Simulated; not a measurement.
# ClH5OSiSn: single points with varied inputs, part 2 of 2

Gaussian basis; the settings change from run to run. The steps go on from the part before.

### 7 HSE06/x2c-TZVPPall

Options: D4 dispersion.

The input, in.yaml:

```yaml
crystal:
  periodic: [false, false, false]
  atoms:
    - {symbol: Si, position_ang: [-0.219682, 1.578693, -0.338424]}
    - {symbol: O, position_ang: [-0.352284, 0.284665, 0.654883]}
    - {symbol: Sn, position_ang: [0.156700, -1.590339, 0.610454]}
    - {symbol: Cl, position_ang: [0.738050, -2.030968, -1.595622]}
    - {symbol: H, position_ang: [-1.069563, 1.419116, -1.549077]}
    - {symbol: H, position_ang: [-0.667886, 2.776519, 0.417228]}
    - {symbol: H, position_ang: [1.189289, 1.778680, -0.776997]}
    - {symbol: H, position_ang: [-1.230010, -2.487109, 0.991344]}
    - {symbol: H, position_ang: [1.543786, -1.775456, 1.569011]}
basis:
  gaussian: {orbitals: x2c-TZVPPall}
hamiltonian: {xc: {name: HSE06}, dispersion: d4}
output: {forces: true}
```

The run is started by

```
$ dft run in.yaml --threads 4 --pin off --events-out ev --progress --plain --max-ram 10444MiB
```

Output, cut to the lines that bear on the results:

```text
Functional definition: HSE06
  name "HSE06"
  cite "Heyd, Scuseria & Ernzerhof, J. Chem. Phys. 118, 8207 (2003) doi:10.1063/1.1564060"
  cite "Krukau, Vydrov, Izmaylov & Scuseria, J. Chem. Phys. 125, 224106 (2006) doi:10.1063/1.2404663"
  cite "Heyd & Scuseria, J. Chem. Phys. 120, 7274 (2004) doi:10.1063/1.1668634"
  cite "Ernzerhof & Perdew, J. Chem. Phys. 109, 3313 (1998) doi:10.1063/1.476928"
  cite "Perdew, Burke & Ernzerhof, Phys. Rev. Lett. 77, 3865 (1996) doi:10.1103/PhysRevLett.77.3865"
  parent pbe
[...]
  # The whole range is PBE's own exchange, as in plane waves. The composition of these papers is wPBEh.
[...]
1720 factors; their error is unknown
116 factors; integrals over basis functions are off by at most 6.8e-7 eV
[...]
Total energy: -190645.80112177 eV, -7006.1039668596 hartree
Relativity: scalar
Atom 0 at    -0.219682     1.578693    -0.338424 Å, force     0.000170    -0.006251     0.003359 eV/Å
Atom 1 at    -0.352284     0.284665     0.654883 Å, force    -0.021219     0.090384    -0.002977 eV/Å
Atom 2 at     0.156700    -1.590339     0.610454 Å, force     0.009387    -0.050511     0.009204 eV/Å
Atom 3 at     0.738050    -2.030968    -1.595622 Å, force     0.013061    -0.006601    -0.046721 eV/Å
Atom 4 at    -1.069563     1.419116    -1.549077 Å, force     0.011165     0.005483     0.011010 eV/Å
Atom 5 at    -0.667886     2.776519     0.417228 Å, force     0.004733    -0.012199    -0.009836 eV/Å
Atom 6 at     1.189289     1.778680    -0.776997 Å, force    -0.015647     0.000875     0.001076 eV/Å
Atom 7 at    -1.230010    -2.487109     0.991344 Å, force    -0.032555    -0.018982     0.011972 eV/Å
Atom 8 at     1.543786    -1.775456     1.569011 Å, force     0.030906    -0.002198     0.022914 eV/Å
Dipole moment:    -0.011053    -0.263796     0.401062 e Å
```

Wall time 4 s (4 threads of INTEL XEON PLATINUM 8581C at 2.30GHz, shared host); peak memory 1 GiB.

Largest force 0.093 eV/Å, dipole 2.31 D.

### 8 SVWN5/def2-SVPD

in.yaml: that of step 7 with these lines changed.

```diff
@@ -13,4 +13,4 @@
 basis:
-  gaussian: {orbitals: x2c-TZVPPall}
-hamiltonian: {xc: {name: HSE06}, dispersion: d4}
+  gaussian: {orbitals: def2-SVPD}
+hamiltonian: {xc: {name: SVWN5}}
 output: {forces: true}
```

Same command.

Output, cut to the lines that bear on the results:

```text
Functional definition: SVWN5
  name "SVWN5"
  cite "Dirac, Proc. Camb. Phil. Soc. 26, 376 (1930) doi:10.1017/S0305004100016108"
  cite "Slater, Phys. Rev. 81, 385 (1951) doi:10.1103/PhysRev.81.385"
  cite "Vosko, Wilk & Nusair, Can. J. Phys. 58, 1200 (1980) doi:10.1139/p80-159"
[...]
1362 factors; their error is unknown
[...]
mean field -28257.72095314 eV, -1038.4520912566 hartree, gradient 4.3e-5 eV, S^2 0.000000; 0 other end points of the search recorded, 0 dependent functions left out
[...]
reference -28257.72100439 eV, -1038.4520931403 hartree; 33, 33 occupied and 113, 113 virtual orbitals, 1362 factors
Total energy: -28257.72100439 eV, -1038.4520931403 hartree
Atom 0 at    -0.219682     1.578693    -0.338424 Å, force     0.092455     0.494455    -0.470378 eV/Å
Atom 1 at    -0.352284     0.284665     0.654883 Å, force    -0.266180    -0.168260     0.643889 eV/Å
Atom 2 at     0.156700    -1.590339     0.610454 Å, force     0.051105    -0.437542     0.308847 eV/Å
Atom 3 at     0.738050    -2.030968    -1.595622 Å, force     0.102086    -0.049793    -0.400215 eV/Å
Atom 4 at    -1.069563     1.419116    -1.549077 Å, force    -0.190398    -0.045673    -0.260529 eV/Å
Atom 5 at    -0.667886     2.776519     0.417228 Å, force    -0.103616     0.237496     0.188809 eV/Å
Atom 6 at     1.189289     1.778680    -0.776997 Å, force     0.309346     0.036987    -0.089293 eV/Å
Atom 7 at    -1.230010    -2.487109     0.991344 Å, force    -0.155564    -0.072210     0.009212 eV/Å
Atom 8 at     1.543786    -1.775456     1.569011 Å, force     0.160767     0.004540     0.069657 eV/Å
Dipole moment:    -0.013670    -0.250905     0.407893 e Å
```

Wall time 0.7 s (4 threads of INTEL XEON PLATINUM 8581C at 2.30GHz, shared host).

Largest force 0.717 eV/Å, dipole 2.30 D.

### 9 B97M-V/def2-SVP

Options: coordinates scaled by 1.12, relativity set to none.

The input, in.yaml:

```yaml
crystal:
  periodic: [false, false, false]
  atoms:
    - {symbol: Si, position_ang: [-0.246044, 1.768136, -0.379035]}
    - {symbol: O, position_ang: [-0.394558, 0.318825, 0.733469]}
    - {symbol: Sn, position_ang: [0.175504, -1.781180, 0.683709]}
    - {symbol: Cl, position_ang: [0.826616, -2.274684, -1.787096]}
    - {symbol: H, position_ang: [-1.197910, 1.589409, -1.734966]}
    - {symbol: H, position_ang: [-0.748032, 3.109702, 0.467295]}
    - {symbol: H, position_ang: [1.332004, 1.992122, -0.870236]}
    - {symbol: H, position_ang: [-1.377612, -2.785562, 1.110305]}
    - {symbol: H, position_ang: [1.729041, -1.988510, 1.757292]}
basis:
  gaussian: {orbitals: def2-SVP}
hamiltonian: {xc: {name: B97M-V}, pseudopotentials: {relativity: none}}
output: {forces: true}
```

Same command.

Output, cut to the lines that bear on the results:

```text
Functional definition: B97M-V
  name "B97M-V"
  cite "Mardirossian & Head-Gordon, J. Chem. Phys. 142, 074111 (2015) doi:10.1063/1.4907719"
  cite "Becke, J. Chem. Phys. 107, 8554 (1997) doi:10.1063/1.475007"
  cite "Vydrov & Van Voorhis, J. Chem. Phys. 133, 244103 (2010) doi:10.1063/1.3521275"
  # Of w^i u^j: cxij and so on, Table III.
[...]
  gx(w, u) = cx00 + cx01*u + cx02*u^2 + (cx10 + cx11*u)*w
  gss(w, u) = css00 + css02*u^2 + css10*w + (css32*w^3 + css42*w^4)*u^2
  gos(w, u) = cos00 + cos01*u + cos03*u^3 + cos10*w + cos32*w^3*u^2
[...]
      + integral(e_c_pw_mod_opposite_spin*gos(b97_w_opposite, b97_u_opposite)) + vv10(b, c)
1115 factors; their error is unknown
[...]
mean field -28346.06618707 eV, -1041.6987187209 hartree, gradient 8.6e-5 eV, S^2 0.000000; 0 other end points of the search recorded, 0 dependent functions left out
[...]
Total energy: -28346.06625225 eV, -1041.6987211165 hartree
Atom 0 at    -0.246044     1.768136    -0.379035 Å, force     0.012262    -1.409515     0.737849 eV/Å
Atom 1 at    -0.394558     0.318825     0.733469 Å, force     0.815691     0.318135    -1.883448 eV/Å
Atom 2 at     0.175504    -1.781180     0.683709 Å, force    -0.139701     1.404760    -0.888295 eV/Å
Atom 3 at     0.826616    -2.274684    -1.787096 Å, force    -0.525059     0.380220     2.021538 eV/Å
Atom 4 at    -1.197910     1.589409    -1.734966 Å, force     1.138523     0.214734     1.668130 eV/Å
Atom 5 at    -0.748032     3.109702     0.467295 Å, force     0.604742    -1.737312    -0.970070 eV/Å
Atom 6 at     1.332004     1.992122    -0.870236 Å, force    -1.905514    -0.263278     0.613998 eV/Å
Atom 7 at    -1.377612    -2.785562     1.110305 Å, force     1.386961     0.916379    -0.363183 eV/Å
Atom 8 at     1.729041    -1.988510     1.757292 Å, force    -1.387905     0.175877    -0.936520 eV/Å
Dipole moment:    -0.031987    -0.242663     0.524703 e Å
```

Run time: 2.3 s. Hardware: 4 threads of INTEL XEON PLATINUM 8581C at 2.30GHz, shared host.

Largest force 2.123 eV/Å, dipole 2.78 D.

### 10 PBE0/x2c-TZVPPall

Set apart from the defaults: charge -1, multiplicity 2, atoms shaken by 0.15 Å, finite nuclei.

The input, in.yaml:

```yaml
crystal:
  periodic: [false, false, false]
  atoms:
    - {symbol: Si, position_ang: [-0.263270, 1.685622, -0.625296]}
    - {symbol: O, position_ang: [-0.332550, 0.455292, 0.573664]}
    - {symbol: Sn, position_ang: [0.166002, -1.424868, 0.534647]}
    - {symbol: Cl, position_ang: [0.824711, -2.091527, -1.626521]}
    - {symbol: H, position_ang: [-1.176974, 1.417044, -1.602257]}
    - {symbol: H, position_ang: [-0.569898, 2.820784, 0.573079]}
    - {symbol: H, position_ang: [1.027159, 2.129171, -0.455827]}
    - {symbol: H, position_ang: [-1.287390, -2.335536, 0.797763]}
    - {symbol: H, position_ang: [1.471046, -1.802024, 1.609432]}
basis:
  gaussian: {orbitals: x2c-TZVPPall, nuclear_model: gaussian}
total_charge: -1
magnetization: {spin_polarized: true, initial_magnetization: 1}
hamiltonian: {xc: {name: PBE0}}
output: {forces: true}
```

The command is unchanged.

Output, cut to the lines that bear on the results:

```text
Functional definition: PBE0
  name "PBE0"
  cite "Adamo & Barone, J. Chem. Phys. 110, 6158 (1999) doi:10.1063/1.478522"
  cite "Perdew, Burke & Ernzerhof, Phys. Rev. Lett. 77, 3865 (1996) doi:10.1103/PhysRevLett.77.3865"
  parent pbe
[...]
1720 factors; their error is unknown
[...]
mean field -190639.63979163 eV, -7005.8775421534 hartree, gradient 3.5e-5 eV, S^2 0.753674; 4 other end points of the search recorded, 0 dependent functions left out
[...]
reference -190639.63982782 eV, -7005.8775434835 hartree; 48, 47 occupied and 197, 198 virtual orbitals, 1720 factors
Total energy: -190639.63982782 eV, -7005.8775434835 hartree
Relativity: scalar
Atom 0 at    -0.263270     1.685622    -0.625296 Å, force    -0.623343     0.471316     6.724498 eV/Å
Atom 1 at    -0.332550     0.455292     0.573664 Å, force    -0.698132     1.795977    -0.653574 eV/Å
Atom 2 at     0.166002    -1.424868     0.534647 Å, force    -0.067265     0.186849     0.022219 eV/Å
Atom 3 at     0.824711    -2.091527    -1.626521 Å, force     0.553463    -0.926935    -1.542736 eV/Å
Atom 4 at    -1.176974     1.417044    -1.602257 Å, force    -1.424129    -0.313627    -2.375106 eV/Å
Atom 5 at    -0.569898     2.820784     0.573079 Å, force    -0.726738    -0.643089    -1.695838 eV/Å
Atom 6 at     1.027159     2.129171    -0.455827 Å, force     2.887691     0.379760    -1.425879 eV/Å
Atom 7 at    -1.287390    -2.335536     0.797763 Å, force    -0.109830    -0.456115     0.369093 eV/Å
Atom 8 at     1.471046    -1.802024     1.609432 Å, force     0.208284    -0.494136     0.577323 eV/Å
Dipole moment:     0.035162    -0.676269     0.124003 e Å
```

It took 10 s on 4 threads of INTEL XEON PLATINUM 8581C at 2.30GHz, shared host; peak memory 1.2 GiB.

Largest force 6.770 eV/Å, ⟨S²⟩ 0.754.

### 11 All runs side by side

| level | charge | multiplicity | geometry | functions | energy (eV) | time |
| --- | --- | --- | --- | --- | --- | --- |
| B2PLYP/def2-TZVPP | -1 | 2 | relaxed, point charge | 235 | -28350.777 | 16 s |
| r2SCAN/def2-TZVP | 0 | 1 | shaken | 185 | -28363.662 | 2 s |
| B3LYP5/def2-SVP | 0 | 3 | shaken | 101 | -28344.271 | 6.5 s |
| B3LYP5/def2-SVP | 0 | 1 | relaxed | 101 | -28350.139 | 0.75 s |
| r2SCAN50/def2-TZVPD | 0 | 1 | shaken, point charge | 230 | -28359.482 | 9 s |
| HSE06/x2c-TZVPPall | 0 | 1 | relaxed | 245 | -190645.801 | 4 s |
| SVWN5/def2-SVPD | 0 | 1 | relaxed | 146 | -28257.721 | 0.7 s |
| B97M-V/def2-SVP | 0 | 1 | scaled | 101 | -28346.066 | 2.3 s |
| PBE0/x2c-TZVPPall | -1 | 2 | shaken | 245 | -190639.640 | 10 s |

### 12 Results

The summary covers parts 1 to 2.

```
                                         quantity                    value
                                             runs                        9
                                         quickest   SVWN5/def2-SVPD, 0.7 s
                                          slowest  B2PLYP/def2-TZVPP, 16 s
spread of total energies, same state and geometry              162388.1 eV
                  dipole, same state and geometry           2.23 to 2.31 D
```

In words: Run time spans a factor of 23, from SVWN5/def2-SVPD to B2PLYP/def2-TZVPP. The jobs differ in tasks and options as well as level. The totals spread over 162388 eV; they can't be compared across methods or bases. Some of these runs are scalar-relativistic and others not, which shifts the totals of all-electron atoms past neon by eV; core potentials, where a basis has them, take the core out of the total altogether. At the PBE0-D4/def2-TZVP geometry and in the same state, runs without warnings or point charges leave forces up to 0.84 eV/Å (B3LYP5/def2-SVP), against 2.1 eV/Å where the atoms were moved. At that geometry and state the dipole changes by 3 % between the lowest and highest value.

Hardware for the timed runs behind this: 4 threads of Intel Xeon Platinum 8581C. The machines were shared with other jobs. The program was a development build.
